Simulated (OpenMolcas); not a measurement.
**Re⁴⁺ among point charges: CASSCF and CASPT2 levels and susceptibility**

Aim: the splitting of the states of Re⁴⁺ in the field of 6 point charges, its lowest levels with spin-orbit coupling and its magnetic susceptibility.

The numbers are computed with OpenMolcas 26.06 (state-averaged CASSCF and CASPT2, spin-orbit coupling by RASSI with atomic mean-field integrals), except any that are marked as measured or tabulated.

### 1 The system

```
Species                           : Re⁴⁺ (rhenium, Z = 75, 71 electrons)
Basis                             : ANO-RCC-VDZP [7s6p4d2f1g], 68 functions
Scalar Hamiltonian                : DKH2, point nucleus
Inactive shells                   : 1s 2s 2p 3s 3p 3d 4s 4p 4d 4f 5s 5p
Active space                      : 3 electrons in 5 orbitals (5d)
Some configurations of this space : 5d3
Orbitals                          : optimised for each spin and parity, averaged over all roots
```

Outer shells as boxes (Hund's rule):

5d3
```
5d [↑ ][↑ ][↑ ][  ][  ]
```

The ion sits among 6 point charges of -1.7 e arranged as an octahedron (Oh), 2.21 Å from the ion.

Each step is its own input file, run in one work folder so that later steps find the files of earlier ones. Labels, J, g values, rates, χT and fits are worked out afterwards by a script from the matrices that RASSI stores. The input lists half of the charges; inversion (Group=XYZ) makes the rest.

### 2 GATEWAY and SEWARD: basis and integrals

a.inp

```
&GATEWAY
Coord
1

Re 0.0 0.0 0.0
Basis=ANO-RCC-VDZP
Group=XYZ
NoMove
AngMom=0.0 0.0 0.0
AMFI
XField
3 Angstrom 0
2.210000 0.000000 0.000000 -1.700000
0.000000 2.210000 0.000000 -1.700000
0.000000 0.000000 2.210000 -1.700000
&SEWARD
```

Command:

```
$ OMP_NUM_THREADS=1 MOLCAS_MEM=1689 MOLCAS_PROJECT=a pymolcas a.inp > a.log
```

The program printed:

```text
Basis set label: RE.ANO-RCC...7S6P4D2F1G.

      Electronic valence basis set:
      ------------------
      Associated Effective Charge  75.000000 au
      Associated Actual Charge     75.000000 au
      Nuclear Model: Point charge

      Shell  nPrim  nBasis  Cartesian Spherical Contaminant
         s      24       7        X
         p      21       6        X
         d      15       4                 X
         f      11       2                 X
         g       4       1                 X
                  Relativistic Douglas-Kroll-Hess integrals:
                    - DKH order of Hamiltonian: 2
                    - DKH order of Properties : 0
                  Atomic mean-field integrals
```

### 3 Reference wave functions, quartets of even parity, 10 roots

a.inp

```
&RASSCF
FileOrb=start.orb
Symmetry=1
Spin=4
nActEl=3 0 0
Inactive=15 19
Ras2=5 0
CIRoot=10 10 1
SDav=10
CIMx=300
Iter=120 100
PrWF=0.3
OrbListing=Nothing
MaxOrb=0
>>> COPY $Project.JobIph JOB001
```

start.orb holds the contracted functions of the basis, ordered by shell, or the orbitals of the step before.

The program printed (excerpt; [...] marks lines left out):

```text
[...]
      Number of active orbitals                  5
[...]
      Spin quantum number                      1.5
[...]
      Active orbitals                            5   0
[...]
      Number of CSFs                            10
      Number of root(s) required                10
[...]
      Convergence after  9 iterations
[...]
      Natural orbitals and occupation numbers for root  1
      sym 1:   1.000000   1.000000  -0.000000   1.000000  -0.000000
      Natural orbitals and occupation numbers for root  2
      sym 1:   0.018043   1.000000   0.018043   0.981957   0.981957
      Natural orbitals and occupation numbers for root  3
      sym 1:   1.000000   0.985695   0.985695   0.014305   0.014305
::    RASSCF root number  1 Total energy: -16683.15360570
::    RASSCF root number  2 Total energy: -16683.12049999
::    RASSCF root number  3 Total energy: -16683.12049999
[...]
::    RASSCF root number  7 Total energy: -16683.09797969
::    RASSCF root number  8 Total energy: -16683.05315906
::    RASSCF root number  9 Total energy: -16683.05315906
::    RASSCF root number 10 Total energy: -16683.05315906
```

### 4 CASSCF: doublets of even parity, 40 roots

a.inp

```
&RASSCF
FileOrb=start.orb
Symmetry=1
Spin=2
nActEl=3 0 0
Inactive=15 19
Ras2=5 0
CIRoot=40 40 1
SDav=40
CIMx=300
Iter=120 100
PrWF=0.3
OrbListing=Nothing
MaxOrb=0
>>> COPY $Project.JobIph JOB002
```

The program printed (excerpt; [...] marks lines left out):

```text
[...]
      Number of active orbitals                  5
[...]
      Spin quantum number                      0.5
[...]
      Active orbitals                            5   0
[...]
      Number of CSFs                            40
      Number of root(s) required                40
[...]
      Convergence after  7 iterations
[...]
      Natural orbitals and occupation numbers for root  1
      sym 1:   0.939358   0.973607   0.058142   1.005666   0.023227
      Natural orbitals and occupation numbers for root  2
      sym 1:   1.006396   0.972147   0.023227   0.940088   0.058142
      Natural orbitals and occupation numbers for root  3
      sym 1:   0.988405   0.980122   0.032580   0.938143   0.060751
::    RASSCF root number  1 Total energy: -16683.08412275
::    RASSCF root number  2 Total energy: -16683.08412275
::    RASSCF root number  3 Total energy: -16683.08077515
[...]
::    RASSCF root number 27 Total energy: -16682.98729491
::    RASSCF root number 28 Total energy: -16682.98729491
::    RASSCF root number 29 Total energy: -16682.98568875
::    RASSCF root number 30 Total energy: -16682.98238069
```

### 5 RASSI: spin-orbit coupling between the states

a.inp

```
&RASSI
NrOfJobIphs=2 10 40
1 2 3 4 5 6 7 8 9 10
1 2 3 4 5 6 7 8 9 10 11 12 13 14 15 16 17 18 19 20 21 22 23 24 25 26 27
28 29 30 31 32 33 34 35 36 37 38 39 40
IphNames
JOB001
JOB002
EJob
SpinOrbit
DIPRint=1.0
SOCoupling=1000.0
Subsets=2
Property=9
'ANGMOM' 1 'ANGMOM' 2 'ANGMOM' 3 'MLTPL  1' 1 'MLTPL  1' 2 'MLTPL  1' 3
'AMFI' 1 'AMFI' 2 'AMFI' 3
SOProperty=3
'ANGMOM' 1 'ANGMOM' 2 'ANGMOM' 3
```

The program printed:

```text
SPIN-FREE ENERGIES:
  (Shifted by EMIN (a.u.) =     -16683.1536057030)

 SF State       Relative EMIN(au)   Rel lowest level(eV)    D:o, cm**(-1)      L_eff

     1             0.0000000000        0.0000000000              0.0000         3.0
     2             0.0331057149        0.9008523962           7265.8646         3.0
     3             0.0331057149        0.9008523962           7265.8646         3.0
     4             0.0331057149        0.9008523962           7265.8646         3.0
     5             0.0556260138        1.5136609475          12208.4989         2.9
     6             0.0556260138        1.5136609475          12208.4989         2.9
     7             0.0556260138        1.5136609475          12208.4989         2.9
    11             0.0694829508        1.8907274124          15249.7450         4.0
    12             0.0694829508        1.8907274124          15249.7450         4.0
    13             0.0728305519        1.9818202787          15984.4585         4.0
    14             0.0728305519        1.9818202787          15984.4585         4.0
    15             0.0728305519        1.9818202787          15984.4585         4.0
    16             0.0931397150        2.5344607610          20441.8046         4.0
    17             0.0933850609        2.5411369609          20495.6518         3.6
    18             0.0933850609        2.5411369609          20495.6518         3.6
    19             0.0933850609        2.5411369609          20495.6518         3.6
     8             0.1004466416        2.7332923621          22045.4896         1.3
     9             0.1004466416        2.7332923621          22045.4896         1.3
    10             0.1004466416        2.7332923621          22045.4896         1.3
    20             0.1048749588        2.8537930106          23017.3929         4.5
    21             0.1048749588        2.8537930106          23017.3929         4.5
    22             0.1048749588        2.8537930106          23017.3929         4.5
    23             0.1076593075        2.9295590004          23628.4868         4.0
    24             0.1076593075        2.9295590004          23628.4868         4.0
    25             0.1076593075        2.9295590004          23628.4868         4.0
    26             0.1154186029        3.1407001848          25331.4553         3.8
    27             0.1154186029        3.1407001848          25331.4553         3.8
    28             0.1267473855        3.4489720612          27817.8357         3.4
    29             0.1267473855        3.4489720612          27817.8357         3.4
    30             0.1267473855        3.4489720612          27817.8357         3.4
    31             0.1407380921        3.8296785847          30888.4409         4.8
    32             0.1407380921        3.8296785847          30888.4409         4.8
    33             0.1407380921        3.8296785847          30888.4409         4.8
    34             0.1439658766        3.9175110757          31596.8577         3.2
    35             0.1439658766        3.9175110757          31596.8577         3.2
    36             0.1439658766        3.9175110757          31596.8577         3.2
    37             0.1663107926        4.5255472136          36500.9999         3.7
    38             0.1663107926        4.5255472136          36500.9999         3.7
    39             0.1679169504        4.5692529934          36853.5108         3.0
    40             0.1712250166        4.6592700611          37579.5474         3.1
Eigenvalues of complex Hamiltonian:
   -----------------------------------
  (Shifted by EMIN (a.u.) =     -16683.1536057030)

 SO State       Relative EMIN(au)   Rel lowest level(eV)    D:o, cm**(-1)     J-value

     1            -0.0256328156        0.0000000000              0.0000         1.6
     2            -0.0256328156        0.0000000000              0.0000         1.6
     3            -0.0256328155        0.0000000001              0.0000         1.7
     4            -0.0256328155        0.0000000001              0.0000         1.7
     5             0.0064464306        0.8729207563           7040.5807         2.2
     6             0.0064464305        0.8729207560           7040.5807         2.1
     7             0.0064464305        0.8729207560           7040.5807         2.1
     8             0.0064464306        0.8729207563           7040.5807         2.2
     9             0.0153460911        1.1150928574           8993.8304         2.1
    10             0.0153460911        1.1150928574           8993.8304         2.1
    11             0.0274292818        1.4438932266          11645.7843         2.8
    12             0.0274292818        1.4438932263          11645.7843         2.9
    13             0.0274292818        1.4438932263          11645.7843         2.9
    14             0.0274292818        1.4438932266          11645.7843         2.8
    15             0.0279106474        1.4569918519          11751.4318         2.8
    16             0.0279106474        1.4569918519          11751.4318         2.8
    17             0.0376190661        1.7211713828          13882.1834         3.2
    18             0.0376190661        1.7211713829          13882.1834         2.7
    19             0.0376190661        1.7211713828          13882.1834         3.2
    20             0.0376190661        1.7211713829          13882.1834         2.7
    21             0.0398289840        1.7813063124          14367.2043         2.6
    22             0.0398289840        1.7813063124          14367.2043         2.6
    23             0.0450258548        1.9227203702          15507.7856         3.0
    24             0.0450258548        1.9227203702          15507.7856         3.0
    25             0.0450258548        1.9227203701          15507.7856         3.1
    26             0.0450258548        1.9227203701          15507.7856         3.1
    27             0.0549119827        2.1917356146          17677.5399         2.6
    28             0.0549119827        2.1917356146          17677.5399         2.6
    29             0.0594579669        2.3154381467          18675.2681         2.8
    30             0.0594579669        2.3154381467          18675.2681         2.8
    31             0.0636539552        2.4296168067          19596.1811         2.7
    32             0.0636539552        2.4296168066          19596.1811         2.7
    33             0.0636539552        2.4296168067          19596.1811         2.7
    34             0.0636539552        2.4296168066          19596.1811         2.7
    35             0.0761440505        2.7694896121          22337.4402         3.1
    36             0.0761440505        2.7694896121          22337.4402         3.1
    37             0.0761440505        2.7694896118          22337.4401         2.9
    38             0.0761440505        2.7694896118          22337.4401         2.9
    39             0.0825243436        2.9431062333          23737.7526         2.6
    40             0.0825243436        2.9431062333          23737.7526         2.6
    41             0.0826387685        2.9462198942          23762.8660         2.8
Weights of the five most important spin-orbit-free states for each spin-orbit state.

 SO State  Total energy (au)           Spin-free states, spin, and weights
 -------------------------------------------------------------------------------------------------------
    1        -0.025633       1 1.5  0.5634    4 1.5  0.1207    2 1.5  0.0903    3 1.5  0.0624   19 0.5  0.0249
    2        -0.025633       1 1.5  0.5634    4 1.5  0.1245    2 1.5  0.0877    3 1.5  0.0612   19 0.5  0.0256
    3        -0.025633       1 1.5  0.5634    3 1.5  0.1200    2 1.5  0.0952    4 1.5  0.0582   18 0.5  0.0251
    4        -0.025633       1 1.5  0.5634    3 1.5  0.1209    2 1.5  0.0914    4 1.5  0.0611    6 1.5  0.0237
    5         0.006446       4 1.5  0.2674    1 1.5  0.1599    6 1.5  0.1352    2 1.5  0.1234    5 1.5  0.0961
    6         0.006446       3 1.5  0.2447    2 1.5  0.1687    1 1.5  0.1599    7 1.5  0.1468    5 1.5  0.0727
    7         0.006446       3 1.5  0.2450    2 1.5  0.1684    1 1.5  0.1599    7 1.5  0.1468    5 1.5  0.0729
    8         0.006446       4 1.5  0.2673    1 1.5  0.1599    6 1.5  0.1353    2 1.5  0.1237    5 1.5  0.0959
    9         0.015346       3 1.5  0.2462    2 1.5  0.2462    4 1.5  0.2462    7 1.5  0.0718    5 1.5  0.0718
   10         0.015346       3 1.5  0.2462    2 1.5  0.2462    4 1.5  0.2462    7 1.5  0.0718    5 1.5  0.0718
   11         0.027429       3 1.5  0.2474    2 1.5  0.2089    1 1.5  0.1890    7 1.5  0.1091    5 1.5  0.0593
   12         0.027429       4 1.5  0.2848    1 1.5  0.1890    2 1.5  0.1344    6 1.5  0.0993    3 1.5  0.0949
```

Time for these steps: 9.9 s (1 thread, shared host).

Spin-free states, with their symmetry labels:

```
state  degeneracy  E (cm-1)  free-ion L (%)
  4A2           1         0         F (100)
  4T2           3      7266         F (100)
  4T1           3     12208          F (90)
   2E           2     15250          G (69)
  2T1           3     15984          G (53)
  2A1           1     20442         G (100)
  2T2           3     20496          G (40)
  4T1           3     22045          P (90)
  2T2           3     23017          H (54)
  2T1           3     23628          H (51)
   2E           2     25331          H (51)
  2T1           3     27818          P (48)
  2T1           3     30888          H (76)
  2T2           3     31597          D (61)
   2E           2     36501          D (42)
  2A2           1     36854         F (100)
  2T2           3     37580          F (90)
  2T1           3     40925          F (89)
   2E           2     56200          D (96)
  2T2           3     58390          D (93)
```

With spin-orbit coupling:

| E (cm-1) | Degeneracy | Label | 2S+1 | g |
| --- | --- | --- | --- | --- |
| 0.0 | 4 | Γ8 | 4 |  |
| 7041 | 4 | Γ8 | 4 |  |
| 8994 | 2 | Γ7 | 4 | 0.17 0.17 0.17 |
| 11646 | 4 | Γ8 | 4 |  |
| 11751 | 2 | Γ6 | 4 | 2.79 2.79 2.79 |
| 13882 | 4 | Γ8 | 2 |  |
| 14367 | 2 | Γ7 | 4 | 1.71 1.71 1.71 |
| 15508 | 4 | Γ8 | 4 |  |
| 17678 | 2 | Γ6 | 4 | 3.44 3.44 3.44 |
| 18675 | 2 | Γ6 | 2 | 1.59 1.59 1.59 |
| 19596 | 4 | Γ8 | 2 |  |
| 22337 | 4 | Γ8 | 4 |  |
| 23738 | 2 | Γ6 | 2 | 0.33 0.33 0.33 |
| 23763 | 4 | Γ8 | 2 |  |
| 25889 | 2 | Γ7 | 2 | 2.15 2.15 2.15 |
| 26226 | 4 | Γ8 | 2 |  |
| 27189 | 2 | Γ7 | 4 | 2.51 2.51 2.51 |
| 27542 | 2 | Γ6 | 2 | 2.98 2.98 2.98 |
| 27693 | 4 | Γ8 | 4 |  |
| 30021 | 4 | Γ8 | 2 |  |
| 30408 | 2 | Γ6 | 2 | 1.81 1.81 1.81 |
| 31039 | 2 | Γ7 | 2 | 3.34 3.34 3.34 |
| 32864 | 4 | Γ8 | 2 |  |
| 33774 | 4 | Γ8 | 2 |  |

Principal g values are given for doublets only; a zero marks a field direction without first-order Zeeman splitting.

Powder χT (cm³ K/mol): 0.19 at 2 K, 0.19 at 5 K, 0.19 at 10 K, 0.19 at 20 K, 0.19 at 50 K, 0.20 at 100 K, 0.21 at 150 K, 0.21 at 200 K, 0.22 at 250 K, 0.23 at 300 K.

A ligand-field fit to the states below 45000 cm-1 gives 10Dq = 7551 cm-1, B = 816 cm-1 and C = 3360 cm-1 (C/B = 4.12), with a deviation of 102 cm-1.

Orbitals of the lowest block (energies include the constant potential of the surroundings):

```
shell     space  energy (hartree)  mean occupation  ⟨r²⟩ (bohr²)
   1s  inactive        -2642.1008            2.000      0.000416
   2s  inactive         -463.0079            2.000       0.00679
   2p  inactive         -405.6559            6.000       0.00563
   3s  inactive         -108.9185            2.000        0.0443
   3p  inactive          -91.5916            6.000        0.0450
   3d  inactive          -71.0869           10.000        0.0377
   4s  inactive          -23.3246            2.000         0.220
   4p  inactive          -17.5074            6.000         0.248
   4d  inactive           -9.8982           10.000         0.290
   4f  inactive           -1.4266           14.000         0.403
   5s  inactive           -2.8874            2.000          1.22
   5p  inactive           -1.2756            6.000          1.60
   5d      RAS2                              3.000          3.03
```

(Continued in part 2 of 2.)

Of two timed runs behind this, the shorter took 5.5 s of wall time and the longer 9.9 s, on one thread of Arm Neoverse V1 (where recorded). Some machines were shared, so the times are rough.
